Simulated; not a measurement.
**CH₃OSb: Born-Oppenheimer dynamics**

Aim: follow CH₃OSb for 20 steps with a Langevin thermostat (300 K) and see how far bonds stretch and how energy moves between motion and potential.

Method: PBE/def2-SVP; program: unnamed code, Gaussian basis.

## (1) Structure used throughout

An earlier PBE0-D4 in a triple-zeta def2 set relaxation fixed the geometry. Sb takes the def2 core potential; no spin-orbit term is included.

SMILES `[CH2]1[O][SbH]1`, 6 atoms, charge 0, spin multiplicity 1.

Atoms are counted from 1 here; the program's logs count them from 0.

Bond lengths: C1–O2 1.371 Å, C1–Sb3 2.140 Å, C1–H4 1.091 Å, C1–H5 1.091 Å, O2–Sb3 2.042 Å, Sb3–H6 1.719 Å. Angles: O2–C1–Sb3 67.0°, O2–C1–H4 116.5°, O2–C1–H5 116.6°, Sb3–C1–H4 116.3°, Sb3–C1–H5 116.3°, H4–C1–H5 115.4°, C1–O2–Sb3 74.8°, C1–Sb3–O2 38.2°, C1–Sb3–H6 92.5°, O2–Sb3–H6 93.7°.

As a file:

```
C     0.01353   -0.26118   -0.68205
O    -0.90348   -0.78934    0.18988
Sb    0.64451   -0.15334    1.36016
H    -0.25367    0.68396   -1.15656
H     0.54944   -0.96882   -1.31600
H    -0.00824    1.42461    1.55827
```

## (2) The run

The input, in.yaml:

```yaml
crystal:
  periodic: [false, false, false]
  atoms:
    - {symbol: C, position_ang: [0.013532, -0.261178, -0.682052]}
    - {symbol: O, position_ang: [-0.903481, -0.789337, 0.189877]}
    - {symbol: Sb, position_ang: [0.644514, -0.153340, 1.360161]}
    - {symbol: H, position_ang: [-0.253671, 0.683964, -1.156557]}
    - {symbol: H, position_ang: [0.549444, -0.968822, -1.316004]}
    - {symbol: H, position_ang: [-0.008237, 1.424613, 1.558274]}
basis:
  gaussian: {orbitals: def2-SVP}
hamiltonian: {xc: {name: PBE}}
md: {timestep: 0.5 fs, n_steps: 20, ensemble: nvt_langevin, temperature: 300, initial_velocities: maxwell_boltzmann, friction: 0.01, seed: 567}
```

On the command line:

```sh
> dft run in.yaml --threads 2 --pin off --events-out ev --progress --plain --max-ram 4352MiB
```

The log of the run:

```text
Functional definition: PBE
  name "PBE"
  cite "Perdew, Burke & Ernzerhof, Phys. Rev. Lett. 77, 3865 (1996) doi:10.1103/PhysRevLett.77.3865"
  parent pbe
  parameter kappa = 0.804
  parameter beta = 0.06672455060314922
  exchange = pbe_x(kappa = kappa, mu = beta*pi^2/3)
  correlation = pbe_c(beta = beta)
791 factors; their error is unknown
mean field evaluation 1: about -9652.0929 eV, gradient 6.4e1 eV
mean field evaluation 2: about -9507.3801 eV, gradient 2.0e2 eV
mean field evaluation 4: about -9660.7133 eV, gradient 3.3e1 eV
mean field evaluation 8: about -9662.9521 eV, gradient 1.7e-1 eV
mean field evaluation 16: about -9662.9308 eV, gradient 1.4e-4 eV
mean field -9662.93083906 eV, -355.1061585658 hartree, gradient 2.7e-5 eV, S^2 0.000000; 0 other end points of the search recorded, 0 dependent functions left out
the calculation of the forces begins
reference -9662.93086701 eV, -355.1061595930 hartree; 20, 20 occupied and 49, 49 virtual orbitals, 791 factors
md step     0: t =     0.00 fs  T =   250.0 K  F+E_penalty+E_count = -9662.93083906 eV  E_kin = 0.193890 eV  (26 SCF iters)
these checks for a lower state are left out or cut short: starts, cluster_reference, orbital_swaps, neighbouring_geometries, increment
791 factors; their error is unknown
mean field -9662.93201092 eV, -355.1062016306 hartree, gradient 2.2e-5 eV, S^2 0.000000; 0 other end points of the search recorded, 0 dependent functions left out
the calculation of the forces begins
reference -9662.93203886 eV, -355.1062026577 hartree; 20, 20 occupied and 49, 49 virtual orbitals, 791 factors
md step     1: t =     0.50 fs  T =   241.5 K  F+E_penalty+E_count = -9662.93201092 eV  E_kin = 0.187314 eV  (30 SCF iters)
these checks for a lower state are left out or cut short: starts, cluster_reference, orbital_swaps, neighbouring_geometries, increment
791 factors; their error is unknown
mean field evaluation 32: about -9662.9338 eV, gradient 2.3e-5 eV
mean field -9662.93377392 eV, -355.1062664199 hartree, gradient 2.3e-5 eV, S^2 0.000000; 0 other end points of the search recorded, 0 dependent functions left out
the calculation of the forces begins
reference -9662.93380187 eV, -355.1062674469 hartree; 20, 20 occupied and 49, 49 virtual orbitals, 791 factors
md step     2: t =     1.00 fs  T =   245.0 K  F+E_penalty+E_count = -9662.93377392 eV  E_kin = 0.190015 eV  (29 SCF iters)
these checks for a lower state are left out or cut short: starts, cluster_reference, orbital_swaps, neighbouring_geometries, increment
791 factors; their error is unknown
mean field -9662.93465864 eV, -355.1062989327 hartree, gradient 2.3e-5 eV, S^2 0.000000; 0 other end points of the search recorded, 0 dependent functions left out
the calculation of the forces begins
reference -9662.93468658 eV, -355.1062999595 hartree; 20, 20 occupied and 49, 49 virtual orbitals, 791 factors
md step     3: t =     1.50 fs  T =   233.6 K  F+E_penalty+E_count = -9662.93465864 eV  E_kin = 0.181137 eV  (29 SCF iters)
these checks for a lower state are left out or cut short: starts, cluster_reference, orbital_swaps, neighbouring_geometries, increment
791 factors; their error is unknown
mean field -9662.93518225 eV, -355.1063181750 hartree, gradient 2.3e-5 eV, S^2 0.000000; 0 other end points of the search recorded, 0 dependent functions left out
the calculation of the forces begins
reference -9662.93521018 eV, -355.1063192012 hartree; 20, 20 occupied and 49, 49 virtual orbitals, 791 factors
md step     4: t =     2.00 fs  T =   217.7 K  F+E_penalty+E_count = -9662.93518225 eV  E_kin = 0.168866 eV  (29 SCF iters)
these checks for a lower state are left out or cut short: starts, cluster_reference, orbital_swaps, neighbouring_geometries, increment
791 factors; their error is unknown
mean field -9662.93597079 eV, -355.1063471533 hartree, gradient 2.3e-5 eV, S^2 0.000000; 0 other end points of the search recorded, 0 dependent functions left out
the calculation of the forces begins
reference -9662.93599869 eV, -355.1063481788 hartree; 20, 20 occupied and 49, 49 virtual orbitals, 791 factors
md step     5: t =     2.50 fs  T =   256.9 K  F+E_penalty+E_count = -9662.93597079 eV  E_kin = 0.199246 eV  (29 SCF iters)
these checks for a lower state are left out or cut short: starts, cluster_reference, orbital_swaps, neighbouring_geometries, increment
791 factors; their error is unknown
mean field -9662.93629811 eV, -355.1063591821 hartree, gradient 2.4e-5 eV, S^2 0.000000; 0 other end points of the search recorded, 0 dependent functions left out
the calculation of the forces begins
reference -9662.93632600 eV, -355.1063602069 hartree; 20, 20 occupied and 49, 49 virtual orbitals, 791 factors
md step     6: t =     3.00 fs  T =   251.8 K  F+E_penalty+E_count = -9662.93629811 eV  E_kin = 0.195269 eV  (29 SCF iters)
these checks for a lower state are left out or cut short: starts, cluster_reference, orbital_swaps, neighbouring_geometries, increment
791 factors; their error is unknown
mean field evaluation 64: about -9662.9357 eV, gradient 2.2e-5 eV
mean field -9662.93566404 eV, -355.1063358806 hartree, gradient 2.4e-5 eV, S^2 0.000000; 0 other end points of the search recorded, 0 dependent functions left out
the calculation of the forces begins
reference -9662.93569191 eV, -355.1063369045 hartree; 20, 20 occupied and 49, 49 virtual orbitals, 791 factors
md step     7: t =     3.50 fs  T =   257.3 K  F+E_penalty+E_count = -9662.93566404 eV  E_kin = 0.199537 eV  (29 SCF iters)
these checks for a lower state are left out or cut short: starts, cluster_reference, orbital_swaps, neighbouring_geometries, increment
791 factors; their error is unknown
mean field -9662.93432778 eV, -355.1062867739 hartree, gradient 2.4e-5 eV, S^2 0.000000; 0 other end points of the search recorded, 0 dependent functions left out
the calculation of the forces begins
reference -9662.93435563 eV, -355.1062877972 hartree; 20, 20 occupied and 49, 49 virtual orbitals, 791 factors
md step     8: t =     4.00 fs  T =   262.2 K  F+E_penalty+E_count = -9662.93432778 eV  E_kin = 0.203342 eV  (29 SCF iters)
these checks for a lower state are left out or cut short: starts, cluster_reference, orbital_swaps, neighbouring_geometries, increment
791 factors; their error is unknown
mean field -9662.93223606 eV, -355.1062099046 hartree, gradient 2.4e-5 eV, S^2 0.000000; 0 other end points of the search recorded, 0 dependent functions left out
the calculation of the forces begins
reference -9662.93226389 eV, -355.1062109272 hartree; 20, 20 occupied and 49, 49 virtual orbitals, 791 factors
md step     9: t =     4.50 fs  T =   250.8 K  F+E_penalty+E_count = -9662.93223606 eV  E_kin = 0.194502 eV  (29 SCF iters)
these checks for a lower state are left out or cut short: starts, cluster_reference, orbital_swaps, neighbouring_geometries, increment
791 factors; their error is unknown
mean field -9662.93034256 eV, -355.1061403195 hartree, gradient 2.5e-5 eV, S^2 0.000000; 0 other end points of the search recorded, 0 dependent functions left out
the calculation of the forces begins
reference -9662.93037036 eV, -355.1061413414 hartree; 20, 20 occupied and 49, 49 virtual orbitals, 791 factors
md step    10: t =     5.00 fs  T =   259.1 K  F+E_penalty+E_count = -9662.93034256 eV  E_kin = 0.200913 eV  (30 SCF iters)
these checks for a lower state are left out or cut short: starts, cluster_reference, orbital_swaps, neighbouring_geometries, increment
791 factors; their error is unknown
mean field -9662.92891406 eV, -355.1060878232 hartree, gradient 2.5e-5 eV, S^2 0.000000; 0 other end points of the search recorded, 0 dependent functions left out
the calculation of the forces begins
reference -9662.92894185 eV, -355.1060888446 hartree; 20, 20 occupied and 49, 49 virtual orbitals, 791 factors
md step    11: t =     5.50 fs  T =   245.8 K  F+E_penalty+E_count = -9662.92891406 eV  E_kin = 0.190629 eV  (29 SCF iters)
these checks for a lower state are left out or cut short: starts, cluster_reference, orbital_swaps, neighbouring_geometries, increment
791 factors; their error is unknown
mean field evaluation 96: about -9662.9491 eV, gradient 3.8e-1 eV
mean field -9662.92756713 eV, -355.1060383246 hartree, gradient 2.5e-5 eV, S^2 0.000000; 0 other end points of the search recorded, 0 dependent functions left out
the calculation of the forces begins
reference -9662.92759491 eV, -355.1060393454 hartree; 20, 20 occupied and 49, 49 virtual orbitals, 791 factors
md step    12: t =     6.00 fs  T =   239.2 K  F+E_penalty+E_count = -9662.92756713 eV  E_kin = 0.185546 eV  (29 SCF iters)
these checks for a lower state are left out or cut short: starts, cluster_reference, orbital_swaps, neighbouring_geometries, increment
791 factors; their error is unknown
mean field -9662.92695226 eV, -355.1060157283 hartree, gradient 2.5e-5 eV, S^2 0.000000; 0 other end points of the search recorded, 0 dependent functions left out
the calculation of the forces begins
reference -9662.92698003 eV, -355.1060167488 hartree; 20, 20 occupied and 49, 49 virtual orbitals, 791 factors
md step    13: t =     6.50 fs  T =   272.2 K  F+E_penalty+E_count = -9662.92695226 eV  E_kin = 0.211123 eV  (29 SCF iters)
these checks for a lower state are left out or cut short: starts, cluster_reference, orbital_swaps, neighbouring_geometries, increment
791 factors; their error is unknown
mean field -9662.92762260 eV, -355.1060403630 hartree, gradient 2.5e-5 eV, S^2 0.000000; 0 other end points of the search recorded, 0 dependent functions left out
the calculation of the forces begins
reference -9662.92765036 eV, -355.1060413832 hartree; 20, 20 occupied and 49, 49 virtual orbitals, 791 factors
md step    14: t =     7.00 fs  T =   284.1 K  F+E_penalty+E_count = -9662.92762260 eV  E_kin = 0.220338 eV  (29 SCF iters)
these checks for a lower state are left out or cut short: starts, cluster_reference, orbital_swaps, neighbouring_geometries, increment
791 factors; their error is unknown
mean field -9662.92952094 eV, -355.1061101257 hartree, gradient 2.5e-5 eV, S^2 0.000000; 0 other end points of the search recorded, 0 dependent functions left out
the calculation of the forces begins
reference -9662.92954870 eV, -355.1061111458 hartree; 20, 20 occupied and 49, 49 virtual orbitals, 791 factors
md step    15: t =     7.50 fs  T =   295.6 K  F+E_penalty+E_count = -9662.92952094 eV  E_kin = 0.229280 eV  (29 SCF iters)
these checks for a lower state are left out or cut short: starts, cluster_reference, orbital_swaps, neighbouring_geometries, increment
791 factors; their error is unknown
mean field evaluation 128: about -9662.9314 eV, gradient 4.1e-4 eV
mean field -9662.93139859 eV, -355.1061791281 hartree, gradient 2.5e-5 eV, S^2 0.000000; 0 other end points of the search recorded, 0 dependent functions left out
the calculation of the forces begins
reference -9662.93142635 eV, -355.1061801481 hartree; 20, 20 occupied and 49, 49 virtual orbitals, 791 factors
md step    16: t =     8.00 fs  T =   266.6 K  F+E_penalty+E_count = -9662.93139859 eV  E_kin = 0.206798 eV  (30 SCF iters)
these checks for a lower state are left out or cut short: starts, cluster_reference, orbital_swaps, neighbouring_geometries, increment
791 factors; their error is unknown
mean field -9662.93328521 eV, -355.1062484600 hartree, gradient 2.5e-5 eV, S^2 0.000000; 0 other end points of the search recorded, 0 dependent functions left out
the calculation of the forces begins
reference -9662.93331296 eV, -355.1062494797 hartree; 20, 20 occupied and 49, 49 virtual orbitals, 791 factors
791 factors; their error is unknown
mean field -9662.93328521 eV, -355.1062484600 hartree, gradient 2.5e-5 eV, S^2 0.000000; 1 other end points of the search recorded, 0 dependent functions left out
the calculation of the forces begins
reference -9662.93331296 eV, -355.1062494797 hartree; 20, 20 occupied and 49, 49 virtual orbitals, 791 factors
md step    17: t =     8.50 fs  T =   263.6 K  F+E_penalty+E_count = -9662.93328521 eV  E_kin = 0.204433 eV  (27 SCF iters)
these checks for a lower state are left out or cut short: starts, cluster_reference, orbital_swaps, neighbouring_geometries, increment
791 factors; their error is unknown
mean field evaluation 160: about -9662.9367 eV, gradient 1.1e-1 eV
mean field -9662.93676295 eV, -355.1063762645 hartree, gradient 2.5e-5 eV, S^2 0.000000; 0 other end points of the search recorded, 0 dependent functions left out
the calculation of the forces begins
reference -9662.93679069 eV, -355.1063772839 hartree; 20, 20 occupied and 49, 49 virtual orbitals, 791 factors
md step    18: t =     9.00 fs  T =   273.3 K  F+E_penalty+E_count = -9662.93676295 eV  E_kin = 0.211980 eV  (29 SCF iters)
these checks for a lower state are left out or cut short: starts, cluster_reference, orbital_swaps, neighbouring_geometries, increment
791 factors; their error is unknown
mean field -9662.94192669 eV, -355.1065660288 hartree, gradient 2.5e-5 eV, S^2 0.000000; 0 other end points of the search recorded, 0 dependent functions left out
the calculation of the forces begins
reference -9662.94195442 eV, -355.1065670477 hartree; 20, 20 occupied and 49, 49 virtual orbitals, 791 factors
md step    19: t =     9.50 fs  T =   290.9 K  F+E_penalty+E_count = -9662.94192669 eV  E_kin = 0.225648 eV  (30 SCF iters)
these checks for a lower state are left out or cut short: starts, cluster_reference, orbital_swaps, neighbouring_geometries, increment
791 factors; their error is unknown
mean field -9662.94661045 eV, -355.1067381537 hartree, gradient 2.5e-5 eV, S^2 0.000000; 0 other end points of the search recorded, 0 dependent functions left out
the calculation of the forces begins
reference -9662.94663817 eV, -355.1067391722 hartree; 20, 20 occupied and 49, 49 virtual orbitals, 791 factors
791 factors; their error is unknown
mean field evaluation 192: about -9662.9466 eV, gradient 3.1e-2 eV
mean field -9662.94661045 eV, -355.1067381537 hartree, gradient 2.5e-5 eV, S^2 0.000000; 1 other end points of the search recorded, 0 dependent functions left out
the calculation of the forces begins
reference -9662.94663817 eV, -355.1067391722 hartree; 20, 20 occupied and 49, 49 virtual orbitals, 791 factors
md step    20: t =    10.00 fs  T =   325.7 K  F+E_penalty+E_count = -9662.94661045 eV  E_kin = 0.252576 eV  (27 SCF iters)
Total energy: -9662.94663817 eV, -355.1067391722 hartree
Atom 0 at    -0.017601    -0.337421    -0.697951 Å, force     0.048621    -0.038937    -0.223478 eV/Å
Atom 1 at    -0.918339    -0.879633     0.181014 Å, force    -0.114453    -0.391906    -0.141121 eV/Å
Atom 2 at     0.641173    -0.137663     1.365298 Å, force     0.232772     0.419608     0.303699 eV/Å
Atom 3 at    -0.330960     0.614210    -1.134857 Å, force    -0.064886     0.623232    -0.355049 eV/Å
Atom 4 at     0.582002    -0.953759    -1.406720 Å, force    -0.146537    -0.336266     0.262852 eV/Å
Atom 5 at     0.027867     1.525033     1.350736 Å, force     0.044483    -0.275732     0.153096 eV/Å
Dipole moment:     0.391755     0.136702     0.040518 e Å
```

Run time: 20 s. Hardware: 2 threads of Arm Neoverse V1, shared host.

## (3) The trajectory

Step by step, with energies from the first frame:

| time (fs) | T (K) | potential (meV) | Sb3–H6 (Å) |
| --- | --- | --- | --- |
| 0.0 | 250 | 0.0 | 1.719 |
| 0.5 | 242 | -1.2 | 1.721 |
| 1.0 | 245 | -2.9 | 1.725 |
| 1.5 | 234 | -3.8 | 1.729 |
| 2.0 | 218 | -4.3 | 1.733 |
| 2.5 | 257 | -5.1 | 1.738 |
| 3.0 | 252 | -5.5 | 1.744 |
| 3.5 | 257 | -4.8 | 1.750 |
| 4.0 | 262 | -3.5 | 1.756 |
| 4.5 | 251 | -1.4 | 1.761 |
| 5.0 | 259 | 0.5 | 1.765 |
| 5.5 | 246 | 1.9 | 1.769 |
| 6.0 | 239 | 3.3 | 1.772 |
| 6.5 | 272 | 3.9 | 1.774 |
| 7.0 | 284 | 3.2 | 1.776 |
| 7.5 | 296 | 1.3 | 1.777 |
| 8.0 | 267 | -0.6 | 1.777 |
| 8.5 | 264 | -2.4 | 1.777 |
| 9.0 | 273 | -5.9 | 1.776 |
| 9.5 | 291 | -11.1 | 1.774 |
| 10.0 | 326 | -15.8 | 1.772 |

Positions (Å) and forces (eV/Å) at 10.0 fs:

```xyz
6

C    -0.018   -0.337   -0.698    0.049   -0.039   -0.223
O    -0.918   -0.880    0.181   -0.114   -0.392   -0.141
Sb    0.641   -0.138    1.365    0.233    0.420    0.304
H    -0.331    0.614   -1.135   -0.065    0.623   -0.355
H     0.582   -0.954   -1.407   -0.147   -0.336    0.263
H     0.028    1.525    1.351    0.044   -0.276    0.153
```

## (4) Summary of results

| quantity | value |
| --- | --- |
| length | 20 steps of 0.5 fs |
| temperature, first and last frame | 250, 326 K |
| temperature, second half | mean 274 K, from 239 to 326 K |
| swing of the potential | 20 meV |
| range of Sb3–H6 | 1.719 to 1.777 Å |

**Reading.** The first value differs from the one set because the log counts other degrees of freedom than the draw of velocities did. Sb3–H6 swings most, by 0.06 Å; no bond breaks. A run of 10 fs gives no averages.
